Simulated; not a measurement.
# GeH+ (singlet): one geometry, many settings at distance Ge1–H2 = 2.144 Å

What do other methods and options give for GeH+ (singlet) at this geometry, and how long do they take?

The runs use an electronic-structure code, Gaussian basis; the settings change from run to run.

21 further runs of the same task are left out: 15 that didn't finish, 6 set aside as unsound or not needed.

## (1) The geometry

The geometry derives from a PBE0/def2-TZVP stationary point (not a proven minimum). One bond is set to the value named and the two fragments are kept rigid. No spin-orbit coupling is included. The filled d shell of Ge may be among the frozen orbitals whatever the setting's name suggests; the logs give the count.

2 atoms, charge 1, spin multiplicity 1.

Atoms are counted from 1 here; the program's logs count them from 0.

No contacts short enough for the rule that draws bonds.

Coordinates:

```
Ge    0.00000    0.00000    0.00000
H     0.00000    0.00000    2.14400
```

## (2) CCSD(T)/def2-TZVP

File in.yaml:

```yaml
crystal:
  periodic: [false, false, false]
  atoms:
    - {symbol: Ge, position_ang: [0.000000, 0.000000, 0.000000]}
    - {symbol: H, position_ang: [0.000000, 0.000000, 2.144000]}
basis:
  gaussian: {orbitals: def2-TZVP}
total_charge: 1
magnetization: {spin_polarized: false}
hamiltonian: {xc: {name: PBE0}}
correlation: {method: ccsd_t, electrons: outside_noble_gas}
scf: {lower_state_search: full}
```

Started as:

```sh
$ dft run in.yaml --threads 1 --pin off --events-out ev --progress --plain --max-ram 2393MiB
```

The log of the run:

```text
Functional definition: PBE0
  name "PBE0"
  cite "Adamo & Barone, J. Chem. Phys. 110, 6158 (1999) doi:10.1063/1.478522"
  cite "Perdew, Burke & Ernzerhof, Phys. Rev. Lett. 77, 3865 (1996) doi:10.1103/PhysRevLett.77.3865"
  parent pbe
  parameter a = 0.25
  parameter kappa = 0.804
  parameter beta = 0.06672455060314922
  exchange = (1 - a)*pbe_x(kappa = kappa, mu = beta*pi^2/3) + a*exact_x
  correlation = pbe_c(beta = beta)
371 factors; integrals over basis functions are off by at most 1.6e-3 eV
mean field evaluation 1: about -56515.3046 eV, gradient 1.2e1 eV
mean field evaluation 2: about -56515.3013 eV, gradient 1.2e1 eV
mean field evaluation 4: about -56516.1889 eV, gradient 2.8e0 eV
mean field evaluation 8: about -56516.1936 eV, gradient 5.7e-3 eV
mean field -56516.19357141 eV, -2076.9318056974 hartree, gradient 3.9e-6 eV, S^2 0.000000; 0 other end points of the search recorded, 0 dependent functions left out
14 core orbitals not correlated: weight in the atoms' cores, before any rotation towards them, 1.000 or more for the frozen orbitals, at most 0.000 for the correlated occupied ones
reference -56478.94210124 eV, -2075.5628394188 hartree; 2, 2 occupied and 38, 38 virtual orbitals, 371 factors
second order -1.91920013 eV of doubles, -0.10546780 eV of singles
cycle   1  -2.38413792 eV  change   -3.6e-1 eV  update   6.7e-2
cycle   2  -2.62398223 eV  change   -2.4e-1 eV  update   3.2e-2
cycle   3  -2.63294705 eV  change   -9.0e-3 eV  update   6.9e-3
cycle   4  -2.63565047 eV  change   -2.7e-3 eV  update   2.4e-3
cycle   5  -2.63548065 eV  change    1.7e-4 eV  update   6.6e-4
cycle   6  -2.63526706 eV  change    2.1e-4 eV  update   2.1e-4
cycle   7  -2.63527247 eV  change   -5.4e-6 eV  update   6.7e-5
cycle   8  -2.63531912 eV  change   -4.7e-5 eV  update   2.1e-5
cycle   9  -2.63530659 eV  change    1.3e-5 eV  update   6.0e-6
cycle  10  -2.63530868 eV  change   -2.1e-6 eV  update   1.4e-6
perturbative correction -0.06183714 eV, -0.0022724729 hartree
Total energy: -56481.63924707 eV, -2075.6619576995 hartree
```

It took 0.9 s on 1 thread of Arm Neoverse V1, shared host.

From the report: correlation -2.6971 eV; T1 0.014; largest double amplitude 0.20. The orbitals are Kohn-Sham ones, so correlation energy and T1 don't compare with those on Hartree-Fock orbitals.

## (3) CISDTQ/cc-pVDZ

File in.yaml:

```yaml
crystal:
  periodic: [false, false, false]
  atoms:
    - {symbol: Ge, position_ang: [0.000000, 0.000000, 0.000000]}
    - {symbol: H, position_ang: [0.000000, 0.000000, 2.144000]}
basis:
  gaussian: {orbitals: cc-pVDZ}
total_charge: 1
correlation: {active_space: {ras: {orbitals: [2, 0, 16], electrons: 4, max_holes: 4, max_particles: 4}, fixed_orbitals: true}}
```

The command is unchanged.

The log of the run:

```text
Functional definition: HF
  name "HF"
  cite "Fock, Z. Phys. 61, 126 (1930) doi:10.1007/BF01340294"
  parent pbe
  exchange = exact_x
  correlation = 0
371 factors; integrals over basis functions are off by at most 1.8e-3 eV
mean field evaluation 1: about -56477.7947 eV, gradient 9.0e0 eV
mean field evaluation 2: about -56477.7945 eV, gradient 9.0e0 eV
mean field evaluation 4: about -56478.4153 eV, gradient 5.6e-1 eV
mean field evaluation 8: about -56478.4177 eV, gradient 1.1e-6 eV
mean field -56478.41768506 eV, -2075.5435674795 hartree, gradient 1.3e-6 eV, S^2 0.000000; 0 other end points of the search recorded, 0 dependent functions left out
reference -56478.41768506 eV, -2075.5435674795 hartree; 16, 16 occupied and 16, 16 virtual orbitals, 371 factors
state -56480.81617439 eV, -2075.6317103365 hartree
Total energy: -56480.81617439 eV, -2075.6317103365 hartree
```

Wall time 0.75 s (1 thread of Arm Neoverse V1, shared host).

From the report: 6,129 determinants.

## (4) MRCISD+Q(4,4)/STO-3G

File in.yaml:

```yaml
crystal:
  periodic: [false, false, false]
  atoms:
    - {symbol: Ge, position_ang: [0.000000, 0.000000, 0.000000]}
    - {symbol: H, position_ang: [0.000000, 0.000000, 2.144000]}
basis:
  gaussian: {orbitals: STO-3G}
total_charge: 1
correlation: {method: fic_mrcisd_q, electrons: all, active_space: {window: {electrons: 4, orbitals: 4}}}
accuracy: high
```

Launched as before.

The log of the run:

```text
Functional definition: HF
  name "HF"
  cite "Fock, Z. Phys. 61, 126 (1930) doi:10.1007/BF01340294"
  parent pbe
  exchange = exact_x
  correlation = 0
204 factors; integrals over basis functions are off by at most 1.4e-8 eV
mean field evaluation 1: about -55835.4817 eV, gradient 1.3e1 eV
mean field evaluation 2: about -55835.4922 eV, gradient 1.3e1 eV
mean field evaluation 4: about -55836.8517 eV, gradient 3.0e-1 eV
mean field evaluation 8: about -55836.8500 eV, gradient 2.9e-5 eV
mean field -55836.84999696 eV, -2051.9663898119 hartree, gradient 7.9e-9 eV, S^2 0.000000; 0 other end points of the search recorded, 0 dependent functions left out; unrestricted orbitals would lower it
reference -55836.84999696 eV, -2051.9663898119 hartree; 16, 16 occupied and 3, 3 virtual orbitals, 204 factors
state -55838.59598638 eV, -2052.0305537396 hartree
contracted CI cycle   1: correlation 0.00000000 eV, 0.0000000000 hartree, residual 3.21e0 eV
contracted CI cycle   2: correlation -0.31325979 eV, -0.0115120848 hartree, residual 2.38e0 eV
contracted CI cycle   3: correlation -0.35346067 eV, -0.0129894401 hartree, residual 4.06e-1 eV
contracted CI cycle   4: correlation -0.35550165 eV, -0.0130644445 hartree, residual 1.87e-1 eV
contracted CI cycle   5: correlation -0.35600426 eV, -0.0130829152 hartree, residual 8.35e-2 eV
contracted CI cycle   6: correlation -0.35610949 eV, -0.0130867824 hartree, residual 3.60e-2 eV
contracted CI cycle   7: correlation -0.35612411 eV, -0.0130873197 hartree, residual 9.87e-3 eV
contracted CI cycle   8: correlation -0.35612520 eV, -0.0130873598 hartree, residual 3.34e-3 eV
contracted CI cycle   9: correlation -0.35612531 eV, -0.0130873639 hartree, residual 8.54e-4 eV
contracted CI cycle  10: correlation -0.35612532 eV, -0.0130873642 hartree, residual 2.83e-4 eV
contracted CI cycle  11: correlation -0.35612532 eV, -0.0130873642 hartree, residual 9.04e-5 eV
contracted CI cycle  12: correlation -0.35612532 eV, -0.0130873642 hartree, residual 2.67e-5 eV
state -55838.59598638 eV, -2052.0305537396 hartree; corrected -55838.95901885 eV, -2052.0438949368 hartree
state -55837.56588301 eV, -2051.9926981391 hartree
contracted CI cycle   1: correlation 0.00000000 eV, 0.0000000000 hartree, residual 5.14e0 eV
contracted CI cycle   2: correlation -1.28381563 eV, -0.0471793543 hartree, residual 3.35e0 eV
contracted CI cycle   3: correlation -1.37566910 eV, -0.0505549071 hartree, residual 6.45e-1 eV
contracted CI cycle   4: correlation -1.38067919 eV, -0.0507390242 hartree, residual 2.36e-1 eV
contracted CI cycle   5: correlation -1.38144010 eV, -0.0507669874 hartree, residual 9.25e-2 eV
contracted CI cycle   6: correlation -1.38155008 eV, -0.0507710290 hartree, residual 2.96e-2 eV
contracted CI cycle   7: correlation -1.38156377 eV, -0.0507715322 hartree, residual 1.06e-2 eV
contracted CI cycle   8: correlation -1.38156471 eV, -0.0507715667 hartree, residual 1.75e-3 eV
contracted CI cycle   9: correlation -1.38156474 eV, -0.0507715678 hartree, residual 4.96e-4 eV
contracted CI cycle  10: correlation -1.38156475 eV, -0.0507715680 hartree, residual 1.75e-4 eV
contracted CI cycle  11: correlation -1.38156475 eV, -0.0507715680 hartree, residual 7.09e-5 eV
state -55837.56588301 eV, -2051.9926981391 hartree; corrected -55839.06968627 eV, -2052.0479618895 hartree
state -55837.56588301 eV, -2051.9926981391 hartree; corrected -55839.06968627 eV, -2052.0479618895 hartree
the orbitals are reached from a further start. From the first start the search ends at -55838.59578880 eV, -2052.0305464787 hartree
WARN: the results are in doubt because another end's mean lies 1.030 eV lower, and its corrected mean 0.111 eV higher
Total energy: -55839.06968627 eV, -2052.0479618895 hartree
In doubt: another end's mean lies 1.030 eV lower, and its corrected mean 0.111 eV higher
```

Run time: 0.96 s. Hardware: 1 thread of Arm Neoverse V1, shared host.

From the report: 10 determinants; active occupations 2.00, 1.92, 0.04, 0.04. Mind the lines of doubt at the end of the log.

## (5) CASSCF(6,4)/aug-cc-pVDZ

File in.yaml:

```yaml
crystal:
  periodic: [false, false, false]
  atoms:
    - {symbol: Ge, position_ang: [0.000000, 0.000000, 0.000000]}
    - {symbol: H, position_ang: [0.000000, 0.000000, 2.144000]}
basis:
  gaussian: {orbitals: aug-cc-pVDZ, point_charges: [{charge: 0.50, position_ang: [4.682, 0.498, 0.500]}]}
total_charge: 1
correlation: {active_space: {window: {electrons: 6, orbitals: 4}}}
scf: {lower_state_search: light}
```

Launched as before.

The log of the run:

```text
Functional definition: HF
  name "HF"
  cite "Fock, Z. Phys. 61, 126 (1930) doi:10.1007/BF01340294"
  parent pbe
  exchange = exact_x
  correlation = 0
493 factors; integrals over basis functions are off by at most 8.8e-4 eV
mean field evaluation 1: about -56476.3103 eV, gradient 9.0e0 eV
mean field evaluation 2: about -56476.3102 eV, gradient 9.0e0 eV
mean field evaluation 4: about -56476.9428 eV, gradient 6.3e-1 eV
mean field evaluation 8: about -56476.9461 eV, gradient 1.5e-4 eV
mean field -56476.94612820 eV, -2075.4894887622 hartree, gradient 2.2e-6 eV, S^2 0.000000; 0 other end points of the search recorded, 0 dependent functions left out
reference -56476.94612820 eV, -2075.4894887622 hartree; 16, 16 occupied and 29, 29 virtual orbitals, 493 factors
state -56477.84514078 eV, -2075.5225268654 hartree
Total energy: -56477.84514078 eV, -2075.5225268654 hartree
```

Wall time 1.8 s (1 thread of Arm Neoverse V1, shared host).

From the report: 16 determinants; active occupations 2.00, 2.00, 1.89, 0.11.

## (6) BCCD(T)/STO-3G

File in.yaml:

```yaml
crystal:
  periodic: [false, false, false]
  atoms:
    - {symbol: Ge, position_ang: [0.000000, 0.000000, 0.000000]}
    - {symbol: H, position_ang: [0.000000, 0.000000, 2.144000]}
basis:
  gaussian: {orbitals: STO-3G}
total_charge: 1
magnetization: {spin_polarized: false}
hamiltonian: {xc: {name: PBE}}
correlation: {method: bccd_t, electrons: all}
```

Launched as before.

The log of the run:

```text
Functional definition: PBE
  name "PBE"
  cite "Perdew, Burke & Ernzerhof, Phys. Rev. Lett. 77, 3865 (1996) doi:10.1103/PhysRevLett.77.3865"
  parent pbe
  parameter kappa = 0.804
  parameter beta = 0.06672455060314922
  exchange = pbe_x(kappa = kappa, mu = beta*pi^2/3)
  correlation = pbe_c(beta = beta)
181 factors; integrals over basis functions are off by at most 1.2e-5 eV
mean field evaluation 1: about -55618.2266 eV, gradient 2.1e2 eV
mean field evaluation 2: about -55618.2243 eV, gradient 2.1e2 eV
mean field evaluation 4: about -55851.3887 eV, gradient 3.1e1 eV
mean field evaluation 8: about -55860.2320 eV, gradient 2.5e0 eV
mean field evaluation 16: about -55860.2499 eV, gradient 4.6e-2 eV
mean field evaluation 32: about -55860.2538 eV, gradient 6.6e-3 eV
mean field evaluation 64: about -55860.2521 eV, gradient 3.4e-1 eV
mean field evaluation 96: about -55860.2487 eV, gradient 9.6e-1 eV
mean field evaluation 128: about -55851.1077 eV, gradient 8.5e0 eV
mean field evaluation 160: about -55859.9544 eV, gradient 6.1e0 eV
mean field evaluation 192: about -55860.2536 eV, gradient 1.1e-1 eV
mean field evaluation 224: about -55860.2562 eV, gradient 1.8e-1 eV
mean field evaluation 256: about -55860.2313 eV, gradient 7.7e-1 eV
mean field evaluation 288: about -55860.1204 eV, gradient 2.4e0 eV
mean field evaluation 320: about -55860.2538 eV, gradient 6.1e-3 eV
mean field evaluation 352: about -55857.9514 eV, gradient 2.1e1 eV
mean field evaluation 384: about -55860.2511 eV, gradient 1.8e-1 eV
mean field evaluation 416: about -55828.5662 eV, gradient 6.5e1 eV
mean field evaluation 448: about -55860.2537 eV, gradient 1.1e-2 eV
mean field -55860.25380933 eV, -2052.8264640530 hartree, gradient 1.3e-10 eV, S^2 0.000000; 16 other end points of the search recorded, 0 dependent functions left out; unrestricted orbitals would lower it
reference -55836.22421992 eV, -2051.9433929299 hartree; 16, 16 occupied and 3, 3 virtual orbitals, 181 factors
second order -1.30322519 eV of doubles, -0.43079099 eV of singles
cycle   1  -2.31401877 eV  change   -5.9e-1 eV  update   9.8e-2
cycle   2  -2.68087265 eV  change   -3.7e-1 eV  update   4.6e-2
cycle   3  -2.73266432 eV  change   -5.2e-2 eV  update   1.3e-2
cycle   4  -2.72465728 eV  change    8.0e-3 eV  update   5.6e-3
cycle   5  -2.72439948 eV  change    2.6e-4 eV  update   1.8e-3
cycle   6  -2.72440326 eV  change   -3.8e-6 eV  update   4.5e-4
cycle   7  -2.72392958 eV  change    4.7e-4 eV  update   1.9e-4
cycle   8  -2.72396061 eV  change   -3.1e-5 eV  update   7.4e-5
cycle   9  -2.72396402 eV  change   -3.4e-6 eV  update   3.3e-5
perturbative correction -0.00301206 eV, -0.0001106910 hartree
Total energy: -55838.95119599 eV, -2052.0436074522 hartree
```

Run time: 7 s. Hardware: 1 thread of Arm Neoverse V1, shared host.

From the report: correlation -2.7270 eV; largest double amplitude 0.28.

## (7) The runs in one table

 † marks a result that the program doubts.

| level | correlated | functions | energy (eV) | time |
| --- | --- | --- | --- | --- |
| CCSD(T)/def2-TZVP (on PBE0 orbitals) | outside noble gas | 54 | -56481.6392 | 0.9 s |
| CISDTQ/cc-pVDZ | outside noble gas | 32 | -56480.8162 | 0.75 s |
| MRCISD+Q(4,4)/STO-3G † | all | 19 | -55839.0697 | 0.96 s |
| CASSCF(6,4)/aug-cc-pVDZ (beside a point charge) |  | 45 | -56477.8451 | 1.8 s |
| BCCD(T)/STO-3G (on PBE orbitals) | all | 19 | -55838.9512 | 7 s |

## (8) Outcome

| quantity | value |
| --- | --- |
| runs | 5 |
| quickest | CISDTQ/cc-pVDZ, 0.75 s |
| slowest | BCCD(T)/STO-3G (on PBE orbitals), 7 s |

What this shows: Total energies in different bases, with other cores or another treatment of relativity can't be set against each other. BCCD(T)/STO-3G (on PBE orbitals) took 9 times as long as CISDTQ/cc-pVDZ; the jobs differ in more than the method.
